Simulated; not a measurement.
# GeH2+ (doublet): correlated methods under varied settings at angle H2–Ge1–H3 = 159.9°

What do other methods and options give for GeH2+ (doublet) at this geometry, and how long do they take?

Method: the settings change from run to run; program: unnamed code, Gaussian basis.

14 further runs of the same task are left out: 13 that didn't finish, 1 set aside as unsound or not needed.

### Step 1. The system

The geometry derives from a PBE0/def2-TZVP stationary point (not a proven minimum). One angle is set to the value named; bond lengths are kept. No spin-orbit coupling is included. The filled d shell of Ge may be among the frozen orbitals whatever the setting's name suggests; the logs give the count.

3 atoms, charge 1, spin multiplicity 2.

Atoms are counted from 1 here; the program's logs count them from 0.

Bond lengths: Ge1–H2 1.552 Å, Ge1–H3 1.552 Å. Angles: H2–Ge1–H3 159.9°.

### Step 2. BCCD(T) on ROHF/aug-cc-pVDZ

Contents of in.yaml:

```yaml
crystal:
  periodic: [false, false, false]
  atoms:
    - {symbol: Ge, position_ang: [0.000000, -0.007311, 0.000000]}
    - {symbol: H, position_ang: [0.000000, 0.263459, -1.527815]}
    - {symbol: H, position_ang: [0.000000, 0.263459, 1.527815]}
basis:
  gaussian: {orbitals: aug-cc-pVDZ}
total_charge: 1
magnetization: {spin_polarized: false, initial_magnetization: 1}
correlation: {method: bccd_t, electrons: valence}
```

Started as:

```bash
$ dft run in.yaml --threads 1 --pin off --events-out ev --progress --plain --max-ram 2393MiB
```

Output:

```text
Functional definition: HF
  name "HF"
  cite "Fock, Z. Phys. 61, 126 (1930) doi:10.1007/BF01340294"
  parent pbe
  exchange = exact_x
  correlation = 0
576 factors; integrals over basis functions are off by at most 8.2e-4 eV
mean field evaluation 1: about -56493.9133 eV, gradient 6.7e0 eV
mean field evaluation 2: about -56493.9135 eV, gradient 6.7e0 eV
mean field evaluation 4: about -56494.3089 eV, gradient 2.8e-1 eV
mean field evaluation 8: about -56494.3109 eV, gradient 8.9e-4 eV
mean field evaluation 16: about -56493.6957 eV, gradient 3.6e-1 eV
mean field evaluation 32: about -56493.9853 eV, gradient 2.5e0 eV
mean field evaluation 64: about -56493.6973 eV, gradient 3.4e-2 eV
mean field evaluation 96: about -56494.3109 eV, gradient 1.7e-3 eV
mean field -56494.31093639 eV, -2076.1276336930 hartree, gradient 1.0e-6 eV, S^2 0.750000; 7 other end points of the search recorded, 0 dependent functions left out
mean field evaluation 128: about -56493.8324 eV, gradient 1.9e-3 eV
determinant -56494.31093639 eV, -2076.1276336930 hartree, with singles and doubles -56497.19622413 eV, -2076.2336660616 hartree
determinant -56493.69727796 eV, -2076.1050821617 hartree, with singles and doubles -56496.72921165 eV, -2076.2165036698 hartree
determinant -56491.13583647 eV, -2076.0109509231 hartree, with singles and doubles -56494.38687062 eV, -2076.1304242245 hartree
determinant -56494.31093639 eV, -2076.1276336930 hartree, with singles and doubles -56497.18905037 eV, -2076.2334024310 hartree
determinant -56493.69727796 eV, -2076.1050821617 hartree, with singles and doubles -56496.71883514 eV, -2076.2161223399 hartree
9 core orbitals not correlated: weight in the atoms' cores, before any rotation towards them, 1.000 or more for the frozen orbitals, at most 0.000 for the correlated occupied ones
reference -56494.31093639 eV, -2076.1276336930 hartree; 8, 7 occupied and 37, 38 virtual orbitals, 576 factors
second order -2.26829226 eV of doubles, -0.03212023 eV of singles
cycle   1  -2.87562875 eV  change    2.5e-3 eV  update   2.5e-3
cycle   2  -2.87448946 eV  change    1.1e-3 eV  update   8.1e-4
cycle   3  -2.87432636 eV  change    1.6e-4 eV  update   3.8e-4
cycle   4  -2.87445798 eV  change   -1.3e-4 eV  update   1.7e-4
cycle   5  -2.87449314 eV  change   -3.5e-5 eV  update   9.1e-5
cycle   6  -2.87447180 eV  change    2.1e-5 eV  update   4.6e-5
cycle   7  -2.87446747 eV  change    4.3e-6 eV  update   1.9e-5
cycle   8  -2.87446553 eV  change    1.9e-6 eV  update   5.5e-6
perturbative correction -0.07781627 eV, -0.0028596951 hartree
Total energy: -56497.26321819 eV, -2076.2361280479 hartree
```

Run time: 5.5 s. Hardware: 1 thread of Intel Xeon 6975P-C, shared host.

From the report: correlation -2.9523 eV; largest double amplitude 0.08.

### Step 3. CCSD(T) on UHF/aug-cc-pVDZ

in.yaml, as its differences from that of step 2:

```diff
@@ -9,3 +9,4 @@
 total_charge: 1
-magnetization: {spin_polarized: false, initial_magnetization: 1}
-correlation: {method: bccd_t, electrons: valence}
+magnetization: {spin_polarized: true, initial_magnetization: 1}
+correlation: {method: ccsd_t, electrons: valence}
+output: {forces: true}
```

Launched as before.

Output:

```text
Functional definition: HF
  name "HF"
  cite "Fock, Z. Phys. 61, 126 (1930) doi:10.1007/BF01340294"
  parent pbe
  exchange = exact_x
  correlation = 0
576 factors; integrals over basis functions are off by at most 8.2e-4 eV
mean field evaluation 1: about -56493.9157 eV, gradient 5.8e0 eV
mean field evaluation 2: about -56493.9159 eV, gradient 5.8e0 eV
mean field evaluation 4: about -56494.3507 eV, gradient 4.8e-1 eV
mean field evaluation 8: about -56494.3606 eV, gradient 6.6e-3 eV
mean field evaluation 16: about -56493.3097 eV, gradient 5.8e0 eV
mean field evaluation 32: about -56494.0020 eV, gradient 3.0e0 eV
mean field evaluation 64: about -56491.3776 eV, gradient 2.6e-1 eV
mean field evaluation 96: about -56493.8321 eV, gradient 8.3e-6 eV
mean field -56494.36058481 eV, -2076.1294582390 hartree, gradient 4.3e-6 eV, S^2 0.755113; 7 other end points of the search recorded, 0 dependent functions left out
determinant -56494.36058481 eV, -2076.1294582390 hartree, with singles and doubles -56497.19653495 eV, -2076.2336774840 hartree
determinant -56493.83211062 eV, -2076.1100371704 hartree, with singles and doubles -56496.72905076 eV, -2076.2164977570 hartree
determinant -56491.37435090 eV, -2076.0197161669 hartree, with singles and doubles -56494.38794999 eV, -2076.1304638906 hartree
determinant -56494.36058481 eV, -2076.1294582390 hartree, with singles and doubles -56497.18989129 eV, -2076.2334333341 hartree
determinant -56493.83211062 eV, -2076.1100371704 hartree, with singles and doubles -56496.72164685 eV, -2076.2162256685 hartree
9 core orbitals not correlated: weight in the atoms' cores, before any rotation towards them, 1.000 or more for the frozen orbitals, at most 0.000 for the correlated occupied ones
reference -56494.36058481 eV, -2076.1294582390 hartree; 8, 7 occupied and 37, 38 virtual orbitals, 576 factors
second order -2.25358748 eV of doubles, -0.00000000 eV of singles
cycle   1  -2.82930633 eV  change    1.4e-7 eV  update   3.5e-6
cycle   2  -2.82930559 eV  change    7.4e-7 eV  update   2.7e-6
cycle   3  -2.82930571 eV  change   -1.2e-7 eV  update   8.9e-7
cycle   4  -2.82930573 eV  change   -2.0e-8 eV  update   3.2e-7
cycle   5  -2.82930574 eV  change   -9.8e-9 eV  update   7.7e-8
perturbative correction -0.07264050 eV, -0.0026694892 hartree
the calculation of the forces begins
Total energy: -56497.26253105 eV, -2076.2361027962 hartree
Atom 0 at     0.000000    -0.007311     0.000000 Å, force     0.000000    -1.740797     0.000000 eV/Å
Atom 1 at     0.000000     0.263459    -1.527815 Å, force    -0.000000     0.870399     0.388245 eV/Å
Atom 2 at     0.000000     0.263459     1.527815 Å, force    -0.000000     0.870399    -0.388245 eV/Å
Dipole moment:    -0.000000     0.138856    -0.000000 e Å
```

Wall time 8 s (1 thread of Intel Xeon 6975P-C, shared host).

From the report: ⟨S²⟩ of the determinant 0.755 (pure doublet: 0.75); correlation -2.9019 eV; T1 0.009; largest double amplitude 0.08.

### Step 4. CISD/pcseg-2

Contents of in.yaml:

```yaml
crystal:
  periodic: [false, false, false]
  atoms:
    - {symbol: Ge, position_ang: [0.000000, -0.007311, 0.000000]}
    - {symbol: H, position_ang: [0.000000, 0.263459, -1.527815]}
    - {symbol: H, position_ang: [0.000000, 0.263459, 1.527815]}
basis:
  gaussian: {orbitals: pcseg-2}
total_charge: 1
magnetization: {spin_polarized: false, initial_magnetization: 1}
correlation: {active_space: {ras: {orbitals: [7, 1, 54], electrons: 15, max_holes: 2, max_particles: 2}, fixed_orbitals: true}}
```

Launched as before.

Output:

```text
Functional definition: HF
  name "HF"
  cite "Fock, Z. Phys. 61, 126 (1930) doi:10.1007/BF01340294"
  parent pbe
  exchange = exact_x
  correlation = 0
445 factors; integrals over basis functions are off by at most 9.7e-4 eV
mean field evaluation 1: about -56495.0608 eV, gradient 7.6e0 eV
mean field evaluation 2: about -56495.0596 eV, gradient 7.6e0 eV
mean field evaluation 4: about -56495.4758 eV, gradient 8.1e-1 eV
mean field evaluation 8: about -56495.4808 eV, gradient 3.7e-4 eV
mean field evaluation 16: about -56494.8639 eV, gradient 1.8e-6 eV
mean field evaluation 32: about -56494.8651 eV, gradient 4.3e-1 eV
mean field -56495.48082821 eV, -2076.1706264243 hartree, gradient 2.2e-6 eV, S^2 0.750000; 6 other end points of the search recorded, 0 dependent functions left out
reference -56495.48082821 eV, -2076.1706264243 hartree; 17, 16 occupied and 54, 55 virtual orbitals, 445 factors
state -56499.70945326 eV, -2076.3260255287 hartree
Total energy: -56499.70945326 eV, -2076.3260255287 hartree
```

It took 9.5 s on 1 thread of Intel Xeon 6975P-C, shared host.

From the report: 94,064 determinants.

### Step 5. CASSCF(3,10)/cc-pVDZ

Contents of in.yaml:

```yaml
crystal:
  periodic: [false, false, false]
  atoms:
    - {symbol: Ge, position_ang: [0.000000, -0.007311, 0.000000]}
    - {symbol: H, position_ang: [0.000000, 0.263459, -1.527815]}
    - {symbol: H, position_ang: [0.000000, 0.263459, 1.527815]}
basis:
  gaussian: {orbitals: cc-pVDZ}
total_charge: 1
magnetization: {spin_polarized: false, initial_magnetization: 1}
correlation: {active_space: {window: {electrons: 3, orbitals: 10}}}
output: {forces: true}
```

Launched as before.

Output:

```text
Functional definition: HF
  name "HF"
  cite "Fock, Z. Phys. 61, 126 (1930) doi:10.1007/BF01340294"
  parent pbe
  exchange = exact_x
  correlation = 0
413 factors; integrals over basis functions are off by at most 1.2e-3 eV
mean field evaluation 1: about -56493.9150 eV, gradient 6.5e0 eV
mean field evaluation 2: about -56493.9155 eV, gradient 6.5e0 eV
mean field evaluation 4: about -56494.2675 eV, gradient 2.6e-1 eV
mean field evaluation 8: about -56494.2690 eV, gradient 7.9e-4 eV
mean field evaluation 16: about -56493.6573 eV, gradient 1.9e-4 eV
mean field evaluation 32: about -56493.6610 eV, gradient 2.9e-1 eV
mean field -56494.26899863 eV, -2076.1260925088 hartree, gradient 2.8e-6 eV, S^2 0.750000; 6 other end points of the search recorded, 0 dependent functions left out
reference -56494.26899863 eV, -2076.1260925088 hartree; 17, 16 occupied and 20, 21 virtual orbitals, 413 factors
state -56495.30691919 eV, -2076.1642353860 hartree
the calculation of the forces begins
WARN: the results are in doubt because the forces break the atoms' symmetry
Total energy: -56495.30691919 eV, -2076.1642353860 hartree
Atom 0 at     0.000000    -0.007311     0.000000 Å, force    -0.000000    -1.903709     0.335535 eV/Å
Atom 1 at     0.000000     0.263459    -1.527815 Å, force     0.000000     0.981587     0.419607 eV/Å
Atom 2 at     0.000000     0.263459     1.527815 Å, force     0.000000     0.922122    -0.755142 eV/Å
Dipole moment:     0.000000     0.153546    -0.017648 e Å
In doubt: the forces break the atoms' symmetry
```

Wall time 4 s (1 thread of Intel Xeon 6975P-C, shared host).

From the report: 450 determinants; active occupations 1.95, 0.99, 0.03, 0.01, 0.01, 0.00, 0.00, 0.00, 0.00, 0.00. The program marks this result as in doubt; its last lines say why.

### Step 6. CCSDT/aug-cc-pVDZ

Contents of in.yaml:

```yaml
crystal:
  periodic: [false, false, false]
  atoms:
    - {symbol: Ge, position_ang: [0.000000, -0.007311, 0.000000]}
    - {symbol: H, position_ang: [0.000000, 0.263459, -1.527815]}
    - {symbol: H, position_ang: [0.000000, 0.263459, 1.527815]}
basis:
  gaussian: {orbitals: aug-cc-pVDZ}
total_charge: 1
magnetization: {spin_polarized: true, initial_magnetization: 1}
hamiltonian: {xc: {name: PBE}}
correlation: {method: ccsdt, electrons: outside_noble_gas}
output: {forces: true}
```

The command is unchanged.

Output:

```text
Functional definition: PBE
  name "PBE"
  cite "Perdew, Burke & Ernzerhof, Phys. Rev. Lett. 77, 3865 (1996) doi:10.1103/PhysRevLett.77.3865"
  parent pbe
  parameter kappa = 0.804
  parameter beta = 0.06672455060314922
  exchange = pbe_x(kappa = kappa, mu = beta*pi^2/3)
  correlation = pbe_c(beta = beta)
930 factors; integrals over basis functions are off by at most 1.5e-7 eV
mean field evaluation 1: about -56529.2900 eV, gradient 8.5e0 eV
mean field evaluation 2: about -56529.2875 eV, gradient 8.5e0 eV
mean field evaluation 4: about -56530.0114 eV, gradient 1.2e0 eV
mean field evaluation 8: about -56530.0235 eV, gradient 1.6e-2 eV
mean field evaluation 16: about -56529.4895 eV, gradient 3.2e0 eV
mean field evaluation 32: about -56529.4895 eV, gradient 3.2e0 eV
mean field -56530.02347885 eV, -2077.4400454217 hartree, gradient 2.2e-6 eV, S^2 0.751193; 6 other end points of the search recorded, 0 dependent functions left out
14 core orbitals not correlated: weight in the atoms' cores, before any rotation towards them, 0.999 or more for the frozen orbitals, at most 0.000 for the correlated occupied ones
reference -56493.81181116 eV, -2076.1092911790 hartree; 3, 2 occupied and 37, 38 virtual orbitals, 930 factors
second order -1.85277378 eV of doubles, -0.20225205 eV of singles
cycle   1  -2.41733861 eV  change   -3.6e-1 eV  update   5.1e-2
cycle   2  -2.61223762 eV  change   -1.9e-1 eV  update   2.1e-2
cycle   3  -2.62472169 eV  change   -1.2e-2 eV  update   6.7e-3
cycle   4  -2.63026072 eV  change   -5.5e-3 eV  update   3.1e-3
cycle   5  -2.63063796 eV  change   -3.8e-4 eV  update   8.6e-4
cycle   6  -2.63035915 eV  change    2.8e-4 eV  update   3.2e-4
cycle   7  -2.63048696 eV  change   -1.3e-4 eV  update   1.1e-4
cycle   8  -2.63051814 eV  change   -3.1e-5 eV  update   4.3e-5
cycle   9  -2.63049536 eV  change    2.3e-5 eV  update   2.5e-5
cycle  10  -2.63049192 eV  change    3.4e-6 eV  update   1.4e-5
cycle  11  -2.63049778 eV  change   -5.9e-6 eV  update   6.7e-6
cycle  12  -2.63049801 eV  change   -2.3e-7 eV  update   2.2e-6
cycle  13  -2.63049733 eV  change    6.8e-7 eV  update   8.9e-7
cycle  14  -2.63049671 eV  change    6.2e-7 eV  update   3.2e-7
cycle  15  -2.63049663 eV  change    7.9e-8 eV  update   1.2e-7
the calculation of the forces begins
Total energy: -56496.44230779 eV, -2076.2059601472 hartree
Atom 0 at     0.000000    -0.007311     0.000000 Å, force    -0.000000    -1.824171     0.000000 eV/Å
Atom 1 at     0.000000     0.263459    -1.527815 Å, force     0.000000     0.912086     0.252591 eV/Å
Atom 2 at     0.000000     0.263459     1.527815 Å, force    -0.000000     0.912086    -0.252591 eV/Å
Dipole moment:     0.000000     0.138972     0.000000 e Å
```

Wall time 17 s (1 thread of Intel Xeon 6975P-C, shared host); peak memory 0.41 GiB.

From the report: ⟨S²⟩ of the determinant 0.751 (pure doublet: 0.75); correlation -2.6305 eV; T1 0.028; largest double amplitude 0.09. The orbitals are Kohn-Sham ones, so correlation energy and T1 don't compare with those on Hartree-Fock orbitals.

### Step 7. All runs side by side

Where basis and cores are those of an earlier FCI/aug-cc-pVDZ run (-56496.7078 eV), and the state is the same kind, the miss against it is given. † marks a result that the program doubts.

```
                              level         correlated  functions  energy (eV)  from FCI (meV)   time
        BCCD(T) on ROHF/aug-cc-pVDZ            valence         54  -56497.2632                  5.5 s
         CCSD(T) on UHF/aug-cc-pVDZ            valence         54  -56497.2625                    8 s
                       CISD/pcseg-2            valence         71  -56499.7095                  9.5 s
             CASSCF(3,10)/cc-pVDZ †                            37  -56495.3069                    4 s
CCSDT/aug-cc-pVDZ (on PBE orbitals)  outside noble gas         54  -56496.4423           265.5   17 s
```

### Step 8. Results

| quantity | value |
| --- | --- |
| runs | 5 |
| quickest | CASSCF(3,10)/cc-pVDZ †, 4 s |
| slowest | CCSDT/aug-cc-pVDZ (on PBE orbitals), 17 s |

Total energies in different bases, with other cores or another treatment of relativity can't be set against each other. CCSDT/aug-cc-pVDZ (on PBE orbitals) took 4 times as long as CASSCF(3,10)/cc-pVDZ †; the jobs differ in more than the method. Cores frozen from Kohn-Sham orbitals shift the total energy.
